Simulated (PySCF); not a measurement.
# UCAM-B3LYP/cc-pV(T+d)Z run of GaHCl (SMILES [Cl][GaH])

What is the vertical ionisation energy of GaHCl at UCAM-B3LYP/cc-pV(T+d)Z? The job is set up through a Python script.

The results are computed with PySCF 2.14.0.

## 1. The molecule

The species is GaHCl (3 atoms), meant as a doublet with charge 0. As SMILES, `[Cl][GaH]`. Geometry: relaxed at PBE0-D4/def2-TZVP.

Bond lengths: Cl1–Ga2 2.168 Å, Ga2–H3 1.604 Å. Angles: Cl1–Ga2–H3 115.5°.

## 2. The energy at UCAM-B3LYP/cc-pV(T+d)Z

Input file calc.py:

```python
from pyscf import gto, dft

mol = gto.M(
    atom='''
Cl   1.530700  -0.191300   0.805700
Ga  -0.331100  -0.583500  -0.232800
H   -1.210500   0.710000  -0.586300
''',
    spin=1,
    verbose=3,
    basis='cc-pv(t+d)z',
    charge=0,
    max_memory=1860,
)

mf = dft.UKS(mol, xc='cam-b3lyp')
mf.conv_tol = 1e-10
mf.grids.level = 4
mf.kernel()
if not mf.converged:
    mf = mf.newton().run(mf.mo_coeff, mf.mo_occ)

etot = mf.e_tot
print('E = %.10f Eh' % etot)
```

Command:

```console
$ OMP_NUM_THREADS=1 python calc.py
```

The program printed:

```text
converged SCF energy = -2385.85264363028  <S^2> = 0.75579293  2S+1 = 2.0057846
E = -2385.8526436303 Eh
```

Run time: 38 s. Hardware: 1 thread of Intel Xeon Platinum 8488C (Sapphire Rapids), shared host; peak memory 0.46 GiB.

## 3. The singlet cation at the same level

Input file run.py:

```python
from pyscf import gto, dft

mol = gto.Mole()
mol.atom = [
    ('Cl', (1.530700, -0.191300, 0.805700)),
    ('Ga', (-0.331100, -0.583500, -0.232800)),
    ('H', (-1.210500, 0.710000, -0.586300)),
]
mol.charge = 1
mol.basis = 'cc-pv(t+d)z'
mol.verbose = 4
mol.max_memory = 1860
mol.build()

mf = dft.RKS(mol)
mf.xc = 'cam-b3lyp'
mf.grids.level = 4
mf.conv_tol = 1e-10
mf.kernel()
if not mf.converged:
    mf = mf.newton().run(mf.mo_coeff, mf.mo_occ)

e_final = mf.e_tot
print(f'total energy: {e_final:.8f} hartree')
```

Command:

```console
$ OMP_NUM_THREADS=1 python run.py
```

The program printed:

```text
PySCF version 2.14.0

[INPUT] num. atoms = 3
[INPUT] num. electrons = 48
[INPUT] charge = 1
[INPUT] spin (= nelec alpha-beta = 2S) = 0
[INPUT] symmetry False subgroup None
[INPUT] Mole.unit = angstrom
[INPUT] Symbol           X                Y                Z      unit          X                Y                Z       unit  Magmom
[INPUT]  1 Cl     1.530700000000  -0.191300000000   0.805700000000 AA    2.892603778872  -0.361504607629   1.522552338562 Bohr   0.0
[INPUT]  2 Ga    -0.331100000000  -0.583500000000  -0.232800000000 AA   -0.625688319843  -1.102655193684  -0.439928241799 Bohr   0.0
[INPUT]  3 H     -1.210500000000   0.710000000000  -0.586300000000 AA   -2.287513473786   1.341705548441  -1.107946426832 Bohr   0.0

nuclear repulsion = 141.693116436539
number of shells = 11
number of NR pGTOs = 191
number of NR cGTOs = 96
basis = cc-pv(t+d)z
ecp = {}

******** <class 'pyscf.dft.rks.RKS'> ********
method = RKS
initial guess = minao
damping factor = 0
level_shift factor = 0
DIIS = <class 'pyscf.scf.diis.CDIIS'>
diis_start_cycle = 1
diis_space = 8
diis_damp = 0
SCF conv_tol = 1e-10
SCF conv_tol_grad = None
SCF max_cycles = 50
direct_scf = True
direct_scf_tol = 1e-13
XC library pyscf.dft.libxc version 7.0.0
    S. Lehtola, C. Steigemann, M. J.T. Oliveira, and M. A.L. Marques.,  SoftwareX 7, 1–5 (2018)
XC functionals = cam-b3lyp
    T. Yanai, D. P. Tew, and N. C. Handy.,  Chem. Phys. Lett. 393, 51 (2004)
radial grids:
    Treutler-Ahlrichs [JCP 102, 346 (1995); DOI:10.1063/1.469408] (M4) radial grids

becke partition: Becke, JCP 88, 2547 (1988); DOI:10.1063/1.454033
pruning grids: <function nwchem_prune>
grids dens level: 4
symmetrized grids: False
atomic radii adjust function: <function treutler_atomic_radii_adjust>
small_rho_cutoff = 0
Set gradient conv threshold to 1e-05
Initial guess from minao.
tot grids = 74776
init E= -2385.31920666093
  HOMO = -0.385142898424059  LUMO = -0.157948661220866  gap/eV = 6.18227
cycle= 1 E= -2385.43400347748  delta_E= -0.115  |g|= 0.589  |ddm|= 4.93
  HOMO = -0.542188454157983  LUMO = -0.42651325500516  gap/eV = 3.14768
cycle= 2 E= -2385.36856380434  delta_E= 0.0654  |g|= 0.817  |ddm|= 9.16
  HOMO = -0.627101365766943  LUMO = -0.383098573334749  gap/eV = 6.63965
cycle= 3 E= -2385.52798059491  delta_E= -0.159  |g|= 0.0968  |ddm|= 5.95
  HOMO = -0.604407199347457  LUMO = -0.371637849416622  gap/eV = 6.33398
cycle= 4 E= -2385.52981025545  delta_E= -0.00183  |g|= 0.0271  |ddm|= 0.387
  HOMO = -0.610182972525572  LUMO = -0.365831355266891  gap/eV = 6.64915
cycle= 5 E= -2385.53001485729  delta_E= -0.000205  |g|= 0.00362  |ddm|= 0.135
  HOMO = -0.610133316130229  LUMO = -0.36587929747586  gap/eV = 6.64649
cycle= 6 E= -2385.53002181396  delta_E= -6.96e-06  |g|= 0.00159  |ddm|= 0.0297
  HOMO = -0.60998253601508  LUMO = -0.365852699513626  gap/eV = 6.64311
cycle= 7 E= -2385.5300227984  delta_E= -9.84e-07  |g|= 0.000405  |ddm|= 0.00957
  HOMO = -0.609968250229807  LUMO = -0.36591489097435  gap/eV = 6.64103
cycle= 8 E= -2385.53002303426  delta_E= -2.36e-07  |g|= 0.000101  |ddm|= 0.00678
  HOMO = -0.609978338581247  LUMO = -0.365911110913762  gap/eV = 6.64141
cycle= 9 E= -2385.53002305736  delta_E= -2.31e-08  |g|= 3.67e-05  |ddm|= 0.00183
  HOMO = -0.609979553806733  LUMO = -0.365911495892384  gap/eV = 6.64143
cycle= 10 E= -2385.53002305957  delta_E= -2.2e-09  |g|= 1.35e-05  |ddm|= 0.00053
  HOMO = -0.609976947524283  LUMO = -0.365911528568402  gap/eV = 6.64136
cycle= 11 E= -2385.53002305972  delta_E= -1.49e-10  |g|= 5.17e-06  |ddm|= 0.000107
  HOMO = -0.609977219639336  LUMO = -0.36591156539054  gap/eV = 6.64136
cycle= 12 E= -2385.53002305975  delta_E= -3.27e-11  |g|= 1.58e-06  |ddm|= 5e-05
  HOMO = -0.609977256306972  LUMO = -0.365911626595951  gap/eV = 6.64136
Extra cycle  E= -2385.53002305975  delta_E= -4.09e-12  |g|= 9.61e-07  |ddm|= 1.85e-05
converged SCF energy = -2385.53002305975
total energy: -2385.53002306 hartree
```

It took 36 s on 1 thread of Intel Xeon Platinum 8488C (Sapphire Rapids), shared host; peak memory 0.46 GiB.

## 4. Outcome

At UCAM-B3LYP/cc-pV(T+d)Z:

| quantity | value |
| --- | --- |
| doublet GaHCl: total energy | -2385.85264 Eh |
| doublet GaHCl: dipole moment | 2.04 D |
| doublet GaHCl: HOMO energy (highest over α and β) | -7.57 eV |
| doublet GaHCl: LUMO energy (lowest over α and β) | -2.32 eV |
| doublet GaHCl: ⟨S²⟩ | 0.756 |
| singlet cation: total energy | -2385.53002 Eh |
| singlet cation: HOMO energy | -16.60 eV |
| singlet cation: LUMO energy | -9.96 eV |
| singlet cation: HOMO–LUMO gap | 6.64 eV |
| vertical ionisation energy (to the singlet cation) | 8.779 eV |

The vertical ionisation energy comes to 8.78 eV (847 kJ/mol). Only the singlet of the ionised species was computed; a triplet could lie lower. Mulliken charges (doublet GaHCl) run from -0.23 on Cl1 to +0.22 on Ga2. Mulliken charges (singlet cation) run from +0.07 on Cl1 to +0.68 on Ga2.
